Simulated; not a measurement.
# Ionising ytterbium step by step, Yb to Yb²³⁺

Wanted: the ionisation ladder of ytterbium and its errors against NIST. Each value is a difference of total energies (Δ-SCF).

Method: scalar-relativistic Kohn-Sham, BLYP, spin-polarised, spherical densities, finite nucleus; open shells are filled with parallel spins first. Code: a radial shooting solver on a logarithmic mesh, Libxc functionals.

## 1. The system

* element: ytterbium (Z = 70)
* charges: 0 to 23
* first configuration: [Xe] 4f14 6s2
* last configuration: [Kr] 4d10 4f1

The outer shells:

Yb
```
[Xe] core
4f [↑↓][↑↓][↑↓][↑↓][↑↓][↑↓][↑↓]
6s [↑↓]
```

Yb²³⁺
```
[Kr] core
4d [↑↓][↑↓][↑↓][↑↓][↑↓]
4f [↑ ][  ][  ][  ][  ][  ][  ]
```

## 2. Yb, [Xe] 4f14 6s2

Settings of this run:

```text
Z 70
configuration [Xe] 4f14 6s2
relativity scalar-relativistic
functional b88,lyp
spin polarised
nucleus finite rms 5.3108 fm
c 137.035999084
```

## 3. Yb⁺, [Xe] 4f14 6s1

Settings, as their differences from step 2:

```diff
@@ -1,3 +1,3 @@
 Z 70
-configuration [Xe] 4f14 6s2
+configuration [Xe] 4f14 6s1
 relativity scalar-relativistic
```

## 4. Yb²⁺, [Xe] 4f14

Settings, as their differences from step 3:

```diff
@@ -1,3 +1,3 @@
 Z 70
-configuration [Xe] 4f14 6s1
+configuration [Xe] 4f14
 relativity scalar-relativistic
```

## 5. Yb³⁺, [Xe] 4f13

Settings, as their differences from step 4:

```diff
@@ -1,3 +1,3 @@
 Z 70
-configuration [Xe] 4f14
+configuration [Xe] 4f13
 relativity scalar-relativistic
```

## 6. Yb⁴⁺, [Xe] 4f12

Settings, as their differences from step 5:

```diff
@@ -1,3 +1,3 @@
 Z 70
-configuration [Xe] 4f13
+configuration [Xe] 4f12 6s0 5d0
 relativity scalar-relativistic
```

## 7. Yb⁵⁺, [Kr] 4d10 4f12 5s2 5p5

Settings of this run:

```text
Z 70
configuration [Kr] 4d10 4f12 5s2 5p5
relativity scalar-relativistic
functional b88,lyp
spin polarised
nucleus finite rms 5.3108 fm
c 137.035999084
```

## 8. Yb⁶⁺, [Kr] 4d10 4f12 5s2 5p4

Settings of this run:

```text
Z 70
configuration [Kr] 4d10 4f12 5s2 5p4 6s0 5d0
relativity scalar-relativistic
functional b88,lyp
spin polarised
nucleus finite rms 5.3108 fm
c 137.035999084
```

## 9. Yb⁷⁺, [Kr] 4d10 4f12 5s2 5p3

Settings of this run:

```text
Z 70
configuration [Kr] 4d10 4f12 5s2 5p3
relativity scalar-relativistic
functional b88,lyp
spin polarised
nucleus finite rms 5.3108 fm
c 137.035999084
```

## 10. Yb⁸⁺, [Kr] 4d10 4f12 5s2 5p2

Settings of this run:

```text
Z 70
configuration [Kr] 4d10 4f12 5s2 5p2
relativity scalar-relativistic
functional b88,lyp
spin polarised
nucleus finite rms 5.3108 fm
c 137.035999084
```

## 11. Yb⁹⁺, [Kr] 4d10 4f12 5s2 5p1

Settings of this run:

```text
Z 70
configuration [Kr] 4d10 4f12 5s2 5p1
relativity scalar-relativistic
functional b88,lyp
spin polarised
nucleus finite rms 5.3108 fm
c 137.035999084
```

## 12. Yb¹⁰⁺, [Kr] 4d10 4f12 5s2

Settings of this run:

```text
Z 70
configuration [Kr] 4d10 4f12 5s2
relativity scalar-relativistic
functional b88,lyp
spin polarised
nucleus finite rms 5.3108 fm
c 137.035999084
```

## 13. Yb¹¹⁺, [Kr] 4d10 4f11 5s2

Settings of this run:

```text
Z 70
configuration [Kr] 4d10 4f11 5s2
relativity scalar-relativistic
functional b88,lyp
spin polarised
nucleus finite rms 5.3108 fm
c 137.035999084
```

## 14. Yb¹²⁺, [Kr] 4d10 4f10 5s2

Settings of this run:

```text
Z 70
configuration [Kr] 4d10 4f10 5s2
relativity scalar-relativistic
functional b88,lyp
spin polarised
nucleus finite rms 5.3108 fm
c 137.035999084
```

## 15. Yb¹³⁺, [Kr] 4d10 4f10 5s1

Settings of this run:

```text
Z 70
configuration [Kr] 4d10 4f10 5s1
relativity scalar-relativistic
functional b88,lyp
spin polarised
nucleus finite rms 5.3108 fm
c 137.035999084
```

## 16. Yb¹⁴⁺, [Kr] 4d10 4f10

Settings of this run:

```text
Z 70
configuration [Kr] 4d10 4f10
relativity scalar-relativistic
functional b88,lyp
spin polarised
nucleus finite rms 5.3108 fm
c 137.035999084
```

## 17. Yb¹⁵⁺, [Kr] 4d10 4f9

Settings, as their differences from step 16:

```diff
@@ -1,3 +1,3 @@
 Z 70
-configuration [Kr] 4d10 4f10
+configuration [Kr] 4d10 4f9
 relativity scalar-relativistic
```

## 18. Yb¹⁶⁺, [Kr] 4d10 4f8

Settings, as their differences from step 17:

```diff
@@ -1,3 +1,3 @@
 Z 70
-configuration [Kr] 4d10 4f9
+configuration [Kr] 4d10 4f8 5s0 5p0
 relativity scalar-relativistic
```

## 19. Yb¹⁷⁺, [Kr] 4d10 4f7

Settings of this run:

```text
Z 70
configuration [Kr] 4d10 4f7 5s0 5p0
relativity scalar-relativistic
functional b88,lyp
spin polarised
nucleus finite rms 5.3108 fm
c 137.035999084
```

## 20. Yb¹⁸⁺, [Kr] 4d10 4f6

Settings of this run:

```text
Z 70
configuration [Kr] 4d10 4f6 5s0 5p0
relativity scalar-relativistic
functional b88,lyp
spin polarised
nucleus finite rms 5.3108 fm
c 137.035999084
```

## 21. Yb¹⁹⁺, [Kr] 4d10 4f5

Settings of this run:

```text
Z 70
configuration [Kr] 4d10 4f5 5s0 5p0
relativity scalar-relativistic
functional b88,lyp
spin polarised
nucleus finite rms 5.3108 fm
c 137.035999084
```

## 22. Yb²⁰⁺, [Kr] 4d10 4f4

Settings of this run:

```text
Z 70
configuration [Kr] 4d10 4f4 5s0 5p0
relativity scalar-relativistic
functional b88,lyp
spin polarised
nucleus finite rms 5.3108 fm
c 137.035999084
```

## 23. Yb²¹⁺, [Kr] 4d10 4f3

Settings of this run:

```text
Z 70
configuration [Kr] 4d10 4f3 5s0 5p0
relativity scalar-relativistic
functional b88,lyp
spin polarised
nucleus finite rms 5.3108 fm
c 137.035999084
```

## 24. Yb²²⁺, [Kr] 4d10 4f2

Settings of this run:

```text
Z 70
configuration [Kr] 4d10 4f2
relativity scalar-relativistic
functional b88,lyp
spin polarised
nucleus finite rms 5.3108 fm
c 137.035999084
```

## 25. Yb²³⁺, [Kr] 4d10 4f1

Settings, as their differences from step 24:

```diff
@@ -1,3 +1,3 @@
 Z 70
-configuration [Kr] 4d10 4f2
+configuration [Kr] 4d10 4f1 5s0 5p0
 relativity scalar-relativistic
```

**Question.** What will these runs give? Wanted: for each run, species; configuration; Δ-SCF; −ε(HOMO); NIST; error.

The runs gave:

```
species           configuration  Δ-SCF (eV)  −ε(HOMO) (eV)          NIST (eV)  error (%)
     Yb           [Xe] 4f14 6s2       6.369          2.804       6.254 (exp.)       +1.8
    Yb⁺           [Xe] 4f14 6s1      12.530          9.539      12.179 (exp.)       +2.9
   Yb²⁺               [Xe] 4f14      26.242         17.528  25.05 (semi-emp.)       +4.7
   Yb³⁺               [Xe] 4f13      45.562         35.407  43.61 (semi-emp.)       +4.5
   Yb⁴⁺               [Xe] 4f12      80.718         56.037   65.6 (semi-emp.)      +23.0
   Yb⁵⁺  [Kr] 4d10 4f12 5s2 5p5      96.299         73.402        99 (theory)       -2.7
   Yb⁶⁺  [Kr] 4d10 4f12 5s2 5p4      112.29         91.491       117 (theory)       -4.0
   Yb⁷⁺  [Kr] 4d10 4f12 5s2 5p3      133.10         110.25       135 (theory)       -1.4
   Yb⁸⁺  [Kr] 4d10 4f12 5s2 5p2      150.44         130.20       163 (theory)       -7.7
   Yb⁹⁺  [Kr] 4d10 4f12 5s2 5p1      168.04         150.79       182 (theory)       -7.7
  Yb¹⁰⁺      [Kr] 4d10 4f12 5s2      186.25         171.99       209 (theory)      -10.9
  Yb¹¹⁺      [Kr] 4d10 4f11 5s2      215.77         200.74       244 (theory)      -11.6
  Yb¹²⁺      [Kr] 4d10 4f10 5s2      267.01         231.04       279 (theory)       -4.3
  Yb¹³⁺      [Kr] 4d10 4f10 5s1      292.00         255.27       301 (theory)       -3.0
  Yb¹⁴⁺          [Kr] 4d10 4f10      297.17         280.65       324 (theory)       -8.3
  Yb¹⁵⁺           [Kr] 4d10 4f9      331.11         313.92       360 (theory)       -8.0
  Yb¹⁶⁺           [Kr] 4d10 4f8      366.36         348.53       396 (theory)       -7.5
  Yb¹⁷⁺           [Kr] 4d10 4f7      412.21         393.36       431 (theory)       -4.4
  Yb¹⁸⁺           [Kr] 4d10 4f6      450.73         431.28       469 (theory)       -3.9
  Yb¹⁹⁺           [Kr] 4d10 4f5      490.45         470.42       505 (theory)       -2.9
  Yb²⁰⁺           [Kr] 4d10 4f4      531.33         510.73       540 (theory)       -1.6
  Yb²¹⁺           [Kr] 4d10 4f3      573.32         552.18       580 (theory)       -1.2
  Yb²²⁺           [Kr] 4d10 4f2      616.39         594.72       610 (theory)       +1.0
```

Reference values: NIST Atomic Spectra Database (exp. measured, semi-emp. semi-empirical, theory a theoretical value adopted there). The steepest step, after dividing by the final charge, comes at Yb⁴⁺ in [Xe] 4f12, where the value goes from 45.562 to 80.718 eV. Against the measured or semi-empirical entries the Δ-SCF values err by +7.4 % on average (signed), at worst +23.0 % (Yb⁴⁺). Minus the highest eigenvalue gives 44 to 96 % of the Δ-SCF value along the ladder. Open shells are spherical and high-spin; term and fine-structure splittings are not resolved. Spin-orbit splitting is averaged out at the scalar-relativistic level.

**Sources of the measured values.**

NIST Atomic Spectra Database reports: ionisation energy of Yb 6.25416 eV; ionisation energy of Yb⁺ 12.1792 eV.

Time and hardware: 24 timed runs behind this took 0.2 to 0.71 s of wall time each (median 0.25 s), on one thread (processor not recorded).
